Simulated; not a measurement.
# Sc2C: a listed cell, distorted in several ways

A set of self-consistent runs on Sc2C under moves of single atoms, further strains and shifts, to map its energy surface near the listed cell.

Program: an electronic-structure code. Level of theory: DFT PBE, scalar-relativistic, plane waves, PAW. These are calculated values, not measurements.

## 1. Starting point

Symmetry: P-3m1, No. 164, trigonal system. The conventional cell has a = 3.333 Å, b = 3.333 Å, c = 5.650 Å, α = 90.00°, β = 90.00°, γ = 120.00°. Around Sc (site symmetry 3m) lie 3 C at 2.28 Å. Around C (site symmetry -3m) lie 6 Sc at 2.28 Å.

As a file:

```xyz
3
Lattice="3.3328 0.0000 0.0000 -1.6664 2.8863 0.0000 0.0000 0.0000 5.6499" Properties=species:S:1:pos:R:3 pbc="T T T"
Sc    1.6664    0.9621    4.0541
Sc    0.0000    1.9242    1.5957
C     0.0000    0.0000    2.8249
```

The structure comes from the Materials Project (structure only).

## 2. A change within a subgroup

The change: strain xx, yy, zz, yz, xz, xy = -1.9, -1.4, +1.5, +1.6, +4.0, +1.4 %; atoms moved by 0.15 Å root mean square, at most 0.18 Å.

The input, input.yaml:

```yaml
crystal:
  lattice:
    - [3.2700131726, 0.0453599137, 0.1333134861]
    - [-1.5957237487, 2.8243011203, -0.0200137853]
    - [0.2259947264, 0.0913018695, 5.735746156]
  atoms:
    - { symbol: Sc, position: [0.6119268857, 0.2820899671, 0.7087916718] }
    - { symbol: Sc, position: [0.3880731143, 0.7179100329, 0.2912083282] }
    - { symbol: C, position: [0.0, 0.0, 0.5] }
basis:
  ecutwfc: 420
kpoints:
  mp_grid: { grid: [14, 14, 6] }
hamiltonian:
  xc: pbe
scf:
  occupations: { method: gaussian, width: 0.1 }
output:
  forces: true
  stress: true
  eigenvalues: true
  populations: true
```

Started as:

```
> dft run input.yaml --threads 1 --pin off --max-ram 1331MiB --backend cpu --events-out ev --progress --plain --runs-dir out
```

Standard output, shortened:

```text
Warning: RAYON_NUM_THREADS=1 ignored (pool sized by the plan → 1); use --threads N
[...]
Pseudopotentials: kind: paw
Pseudopotential: Sc, paw, valence charge 11, recommended cutoff 420 eV (normal), Sc.paw
Pseudopotential: C, paw, valence charge 4, recommended cutoff 420 eV (normal), C.paw
Functional definition: PBE
[...]
Crystal: 3 atoms, lattice volume = 53.289 Å³
Basis set: ecut = 420 eV, 1059 PW (Γ), exchange–correlation on 48×48×80 points (8 copies of the dense FFT grid, shifted against one another)
Bands: 17, of which v1, the nominal top of the filled ones, is band 13 counted from 1 (12 counted from 0)
Symmetry: 2 space group operations
Space group: P-1 (ITA 2), of the structure as read, at distance tolerance 3.8e-5 Å
k-points: 592 of 1176
[...]
SCF iter   1: F=—  HF=-4523.717337 eV  |F-HF|=—  |Δ(HF+E_count)|=         —  Δρ=3.47e-3  dr2=7.38e-3  ethr=1.77e-3  ⟨swp⟩=4.0  Hψ=42891  notcnv=0
[...]
SCF iter   7: F=-4523.716621 eV  HF=-4523.716621 eV  |F-HF|=3.60e-9  |Δ(HF+E_count)|=   2.90e-8  Δρ=3.84e-6  dr2=1.32e-8  ethr=3.85e-10  ⟨swp⟩=3.1  Hψ=28486  notcnv=0
[...]
SCF converged after 7 iterations
Free energy (F): -4523.716621 eV
[...]
E sigma→0 (E₀):  -4523.710090 eV
Entropy (-TS):   -0.013061 eV (-4.354 meV/atom)
Fermi energy:    9.687215 eV
[...]
--- Forces (eV/Å), atoms counted from 1 ---
  atom   1  Sc    -0.12701688     0.82752962     1.00314235
  atom   2  Sc     0.12701688    -0.82752962    -1.00314235
  atom   3  C      0.00000000     0.00000000     0.00000000
[...]
--- Stress (GPa, compression-positive) ---
        6.714651      -2.465152       0.070755
       -2.465152       3.924416       6.021927
        0.070755       6.021927       5.331657
  P = ⅓ Tr σ = 5.3236 GPa (53.236 kbar)
--- Band table (eV; the first three rows and the last of 592) ---
  k-point 0: bands = ["-39.3040", "-39.2224", "-18.2120", "-17.8217", "-17.7620", "-17.7585", "-17.7405", "-17.7120", "-0.4806", "5.7623", "7.4915", "7.9541", "8.2369", "11.2259", "11.5140", "11.7825", "12.2957"]
[...]
--- Löwdin populations: 3 sites ---
  site symbol       q [e]
     0     Sc     10.4308
     1     Sc     10.4308
     2      C      4.9632
  spilling = 0.006743 (of n_electrons = 26.000000)
```

Wall time 12 s (1 thread of an x86-64 CPU, shared host); peak memory 0.71 GiB.

Site by site:

| atom | Löwdin electrons |
| --- | --- |
| Sc1 | 10.43 |
| Sc2 | 10.43 |
| C3 | 4.96 |

The Löwdin counts miss 0.18 of the 26 electrons, which the atomic orbitals do not span, so they are no charges.

Sizes of the forces (eV/Å): Sc1 1.31, Sc2 1.31, C3 0.00.

## 3. A change within the space group

What differs from the listed cell: strain xx, yy, zz, yz, xz, xy = +3.4, +3.4, +4.9, +0.0, +0.0, +0.0 %; atoms moved by 0.25 Å root mean square, at most 0.31 Å.

The input, input.yaml:

```yaml
crystal:
  lattice:
    - [3.44668687, 0.0, 0.0]
    - [-1.723343435, 2.9849183884, 0.0]
    - [0.0, 0.0, 5.9276156787]
  atoms:
    - { symbol: Sc, position: [0.66666667, 0.33333333, 0.7717571855] }
    - { symbol: Sc, position: [0.33333333, 0.66666667, 0.2282428145] }
    - { symbol: C, position: [0.0, 0.0, 0.5] }
basis:
  ecutwfc: 420
kpoints:
  mp_grid: { grid: [15, 15, 8] }
hamiltonian:
  xc: pbe
scf:
  occupations: { method: gaussian, width: 0.1 }
output:
  forces: true
  stress: true
  eigenvalues: true
```

Started as:

```
> dft run input.yaml --threads 1 --pin off --max-ram 1331MiB --backend cpu --events-out ev --progress --plain --runs-dir out
```

Standard output, shortened:

```text
Warning: RAYON_NUM_THREADS=1 ignored (pool sized by the plan → 1); use --threads N
[...]
[... 4 set-up lines as earlier in the session ...]
[...]
Crystal: 3 atoms, lattice volume = 60.984 Å³
Basis set: ecut = 420 eV, 1159 PW (Γ), exchange–correlation on 48×48×80 points (8 copies of the dense FFT grid, shifted against one another)
Bands: 17, of which v1, the nominal top of the filled ones, is band 13 counted from 1 (12 counted from 0)
Symmetry: 12 space group operations
Space group: P-3m1 (ITA 164), of the structure as read, at distance tolerance 3.9e-5 Å
k-points: 192 of 1800
[...]
SCF iter   1: F=—  HF=-4521.862148 eV  |F-HF|=—  |Δ(HF+E_count)|=         —  Δρ=4.16e-3  dr2=2.22e-2  ethr=1.77e-3  ⟨swp⟩=3.7  Hψ=13478  notcnv=0
[...]
SCF iter   6: F=-4521.861332 eV  HF=-4521.861332 eV  |F-HF|=5.15e-10  |Δ(HF+E_count)|=   6.44e-8  Δρ=9.01e-6  dr2=5.66e-8  ethr=3.85e-10  ⟨swp⟩=5.0  Hψ=13040  notcnv=0
[...]
SCF converged after 6 iterations
Free energy (F): -4521.861332 eV
[...]
E sigma→0 (E₀):  -4521.847113 eV
Entropy (-TS):   -0.028437 eV (-9.479 meV/atom)
Fermi energy:    7.994703 eV
[...]
--- Forces (eV/Å), atoms counted from 1 ---
  atom   1  Sc     0.00000000    -0.00000000    -3.68443599
  atom   2  Sc     0.00000000     0.00000000     3.68443599
  atom   3  C     -0.00000000     0.00000000     0.00000000
[...]
--- Stress (GPa, compression-positive) ---
      -11.023748      -0.000000      -0.000000
       -0.000000     -11.023748       0.000000
        0.000000       0.000000     -21.887100
  P = ⅓ Tr σ = -14.6449 GPa (-146.449 kbar)
--- Band table (eV; the first three rows and the last of 192) ---
  k-point 0: bands = ["-41.5836", "-41.5586", "-20.2407", "-20.0967", "-20.0967", "-20.0709", "-20.0709", "-20.0430", "-1.3172", "5.0541", "5.2550", "8.1413", "8.1413", "9.4987", "9.7545", "9.7545", "10.3512"]
[...]
```

It took 3.5 s on 1 thread of an x86-64 CPU, shared host; peak memory 0.51 GiB.

## 4. Variant: dr2_threshold 1.0e-11, chi_scale 0.0

Edit input.yaml of step 3 so:

```diff
@@ -17,5 +17,7 @@
   occupations: { method: gaussian, width: 0.1 }
+  convergence: { dr2_threshold: 1.0e-11 }
+  initial_density: { chi_scale: 0.0 }
 output:
   forces: true
+  eigenvalues: true
   stress: true
-  eigenvalues: true
```

Started as:

```
> dft run input.yaml --threads 1 --pin off --max-ram 1331MiB --backend cpu --events-out ev --progress --plain --runs-dir out
```

Standard output, shortened:

```text
Warning: RAYON_NUM_THREADS=1 ignored (pool sized by the plan → 1); use --threads N
[...]
[... 4 set-up lines as earlier in the session ...]
[...]
Crystal: 3 atoms, lattice volume = 60.984 Å³
Basis set: ecut = 420 eV, 1159 PW (Γ), exchange–correlation on 48×48×80 points (8 copies of the dense FFT grid, shifted against one another)
Bands: 17, of which v1, the nominal top of the filled ones, is band 13 counted from 1 (12 counted from 0)
[... 2 set-up lines as earlier in the session ...]
k-points: 192 of 1800
[...]
SCF iter   1: F=—  HF=-4524.913597 eV  |F-HF|=—  |Δ(HF+E_count)|=         —  Δρ=1.10e-1  dr2=1.85e1  ethr=3.10e-3  ⟨swp⟩=3.8  Hψ=13192  notcnv=0
[...]
SCF iter  12: F=-4521.861332 eV  HF=-4521.861332 eV  |F-HF|=1.82e-12  |Δ(HF+E_count)|=  8.19e-12  Δρ=1.15e-7  dr2=7.26e-12  ethr=1.00e-12  ⟨swp⟩=4.3  Hψ=14010  notcnv=0
[...]
SCF converged after 12 iterations
Free energy (F): -4521.861332 eV
[...]
E sigma→0 (E₀):  -4521.847113 eV
Entropy (-TS):   -0.028437 eV (-9.479 meV/atom)
Fermi energy:    7.994689 eV
[...]
--- Forces (eV/Å), atoms counted from 1 ---
  atom   1  Sc     0.00000000    -0.00000000    -3.68452685
  atom   2  Sc     0.00000000     0.00000000     3.68452685
  atom   3  C      0.00000000    -0.00000000     0.00000000
[...]
--- Stress (GPa, compression-positive) ---
      -11.023912      -0.000000      -0.000000
       -0.000000     -11.023912       0.000000
       -0.000000       0.000000     -21.887367
  P = ⅓ Tr σ = -14.6451 GPa (-146.451 kbar)
--- Band table (eV; the first three rows and the last of 192) ---
  k-point 0: bands = ["-41.5836", "-41.5586", "-20.2407", "-20.0967", "-20.0967", "-20.0709", "-20.0709", "-20.0430", "-1.3172", "5.0540", "5.2550", "8.1413", "8.1413", "9.4988", "9.7545", "9.7545", "10.3512"]
[...]
```

Run time: 5.5 s. Hardware: 1 thread of an x86-64 CPU, shared host; peak memory 0.49 GiB.

| run | ending | energy change | pressure (GPa) | gap (eV) | force (eV/Å) | cycles | time |
| --- | --- | --- | --- | --- | --- | --- | --- |
| step 3 | converged | 0 | -14.6 | 0.00 | 3.68 | 6 | 3.5 s |
| variant | converged | 0.0 meV/atom | -14.6 | 0.00 | 3.68 | 12 | 5.5 s |

The changed convergence setting and start doesn't alter the result here (within 0.5 meV/atom). Cost: 12 SCF cycles against 6, 5.5 s against 3.5 s.

## 5. One atom moved

Against the listed cell: atom 2 (Sc) moved by 0.09 Å.

The input, input.yaml:

```yaml
crystal:
  lattice:
    - [3.3328371529, 0.0, 0.0]
    - [-1.6664185764, 2.8863216411, 0.0]
    - [0.0, 0.0, 5.64986816]
  atoms:
    - { symbol: Sc, position: [0.66666667, 0.33333333, 0.71756367] }
    - { symbol: Sc, position: [0.318097029, 0.6363200867, 0.2787760676] }
    - { symbol: C, position: [0.0, 0.0, 0.5] }
basis:
  ecutwfc: 420
kpoints:
  mp_grid: { grid: [12, 12, 8] }
hamiltonian:
  xc: pbe
scf:
  occupations: { method: gaussian, width: 0.1 }
output:
  forces: true
  stress: true
  eigenvalues: true
```

Started as:

```
> dft run input.yaml --threads 1 --pin off --max-ram 1331MiB --backend cpu --events-out ev --progress --plain --runs-dir out
```

Standard output, shortened:

```text
Warning: RAYON_NUM_THREADS=1 ignored (pool sized by the plan → 1); use --threads N
[...]
[... 4 set-up lines as earlier in the session ...]
[...]
Crystal: 3 atoms, lattice volume = 54.350 Å³
Basis set: ecut = 420 eV, 1075 PW (Γ), exchange–correlation on 48×48×80 points (8 copies of the dense FFT grid, shifted against one another)
Bands: 17, of which v1, the nominal top of the filled ones, is band 13 counted from 1 (12 counted from 0)
Symmetry: 1 space group operations
Space group: P1 (ITA 1), of the structure as read, at distance tolerance 3.8e-5 Å
k-points: 580 of 1152 (time reversal used)
[...]
SCF iter   1: F=—  HF=-4523.844897 eV  |F-HF|=—  |Δ(HF+E_count)|=         —  Δρ=3.32e-3  dr2=1.16e-2  ethr=1.77e-3  ⟨swp⟩=4.0  Hψ=41642  notcnv=0
[...]
SCF iter   6: F=-4523.843133 eV  HF=-4523.843133 eV  |F-HF|=9.69e-9  |Δ(HF+E_count)|=   6.14e-7  Δρ=1.38e-5  dr2=9.29e-8  ethr=3.85e-10  ⟨swp⟩=3.1  Hψ=35894  notcnv=0
[...]
SCF converged after 6 iterations
Free energy (F): -4523.843133 eV
[...]
E sigma→0 (E₀):  -4523.836371 eV
Entropy (-TS):   -0.013523 eV (-4.508 meV/atom)
Fermi energy:    9.442887 eV
[...]
--- Forces (eV/Å), atoms counted from 1 ---
  atom   1  Sc    -0.00038369    -0.14259286    -0.18760310
  atom   2  Sc     0.00081404     0.43288399     0.21334348
  atom   3  C     -0.00043062    -0.29030763    -0.02575113
[...]
--- Stress (GPa, compression-positive) ---
       -0.984763      -0.000097      -0.004092
       -0.000097      -0.962136      -2.062075
       -0.004092      -2.062074      -0.644156
  P = ⅓ Tr σ = -0.8637 GPa (-8.637 kbar)
--- Band table (eV; the first three rows and the last of 580) ---
  k-point 0: bands = ["-39.6861", "-39.6219", "-18.5147", "-18.2013", "-18.1743", "-18.1447", "-18.1316", "-18.1312", "-0.5773", "5.7596", "7.2205", "8.0887", "8.1597", "11.1613", "11.3686", "11.3779", "11.9776"]
[...]
```

It took 16 s on 1 thread of an x86-64 CPU, shared host; peak memory 0.85 GiB.

## 6. A distortion of lower symmetry

Against the listed cell: strain xx, yy, zz, yz, xz, xy = -6.9, -4.9, +3.1, -2.7, -4.7, -1.7 %; atoms moved by 0.10 Å root mean square, at most 0.12 Å.

The input, input.yaml:

```yaml
crystal:
  lattice:
    - [3.1035712852, -0.0568248735, -0.155643495]
    - [-1.6009974265, 2.772986822, 6.5161e-06]
    - [-0.2638488431, -0.1523204456, 5.8252965664]
  atoms:
    - { symbol: Sc, position: [0.6527557974, 0.3298804488, 0.7377279842] }
    - { symbol: Sc, position: [0.3472442026, 0.6771246614, 0.2622720158] }
    - { symbol: C, position: [0.0, -0.0070051103, 0.5] }
basis:
  ecutwfc: 420
kpoints:
  mp_grid: { grid: [14, 14, 6] }
hamiltonian:
  xc: pbe
scf:
  occupations: { method: gaussian, width: 0.1 }
output:
  forces: true
  stress: true
  eigenvalues: true
```

Started as:

```
> dft run input.yaml --threads 1 --pin off --max-ram 1331MiB --backend cpu --events-out ev --progress --plain --runs-dir out
```

Standard output, shortened:

```text
Warning: 1 symmetry operations that the atoms keep within the bar at which the run's group was sought (crystal.symmetry.tolerance 1.0e-5, or twice it) were not taken beside the 1 unitary ones that the detection took (of a slab, those that keep its plane). If the more symmetric cell is [...]
Warning: RAYON_NUM_THREADS=1 ignored (pool sized by the plan → 1); use --threads N
[...]
[... 4 set-up lines as earlier in the session ...]
[...]
Crystal: 3 atoms, lattice volume = 49.452 Å³
Basis set: ecut = 420 eV, 967 PW (Γ), exchange–correlation on 48×48×80 points (8 copies of the dense FFT grid, shifted against one another)
Bands: 17, of which v1, the nominal top of the filled ones, is band 13 counted from 1 (12 counted from 0)
[... 1 set-up line as earlier in the session ...]
Space group: P1 (ITA 1), of the structure as read, at distance tolerance 3.7e-5 Å
k-points: 592 of 1176 (time reversal used)
[...]
SCF iter   1: F=—  HF=-4523.159516 eV  |F-HF|=—  |Δ(HF+E_count)|=         —  Δρ=5.78e-3  dr2=1.66e-2  ethr=1.77e-3  ⟨swp⟩=4.0  Hψ=42229  notcnv=0
[...]
SCF iter   7: F=-4523.157701 eV  HF=-4523.157701 eV  |F-HF|=1.54e-8  |Δ(HF+E_count)|=   2.26e-8  Δρ=5.15e-6  dr2=2.37e-8  ethr=3.85e-10  ⟨swp⟩=3.7  Hψ=28921  notcnv=0
[...]
SCF converged after 7 iterations
Free energy (F): -4523.157701 eV
[...]
E sigma→0 (E₀):  -4523.154191 eV
Entropy (-TS):   -0.007019 eV (-2.340 meV/atom)
Fermi energy:    10.540602 eV
[...]
--- Forces (eV/Å), atoms counted from 1 ---
  atom   1  Sc     0.93122389     0.53268870    -1.41500262
  atom   2  Sc    -0.92694436    -0.54009757     1.41500744
  atom   3  C     -0.00427901     0.00740838    -0.00000419
[...]
--- Stress (GPa, compression-positive) ---
       17.082528       3.853970       6.753110
        3.853970      12.633399       3.898743
        6.753110       3.898743     -10.627791
  P = ⅓ Tr σ = 6.3627 GPa (63.627 kbar)
--- Band table (eV; the first three rows and the last of 592) ---
  k-point 0: bands = ["-38.2557", "-38.2129", "-17.0865", "-16.7210", "-16.7183", "-16.6819", "-16.6586", "-16.6537", "0.5311", "6.7840", "7.8912", "10.0407", "10.1493", "11.6680", "12.5551", "12.9257", "13.5919"]
[...]
```

Run time: 16 s. Hardware: 1 thread of an x86-64 CPU, shared host; peak memory 0.83 GiB.

## 7. All points side by side

| step | case | energy (meV/atom) | pressure (GPa) | largest force (eV/Å) | gap on the mesh (eV) |
| --- | --- | --- | --- | --- | --- |
| 2 | a change within a subgroup | +0.0 | 5.3 | 1.31 | 0.00 |
| 3 | a change within the space group | +621.0* | -14.6 | 3.68 | 0.00 |
| 5 | one atom moved | -42.1* | -0.9 | 0.48 | 0.00 |
| 6 | a distortion of lower symmetry | +185.3 | 6.4 | 1.78 | 0.00 |

Energies are counted from step 2, with the smearing taken to zero; a star marks another k mesh, which can shift energies by itself, so starred rows don't rank against the others. A gap of 0.00 means none on the mesh at this level.

What this shows: Among the distorted cells of the listed formula and level the largest force, 3.68 eV/Å, comes in step 3, shared by 2 atoms. The pressure is 6.4 GPa in the smallest cell and -14.6 GPa in the largest; between them shape and moved atoms count too. The distorted cells of the listed formula and level show no gap on the mesh.
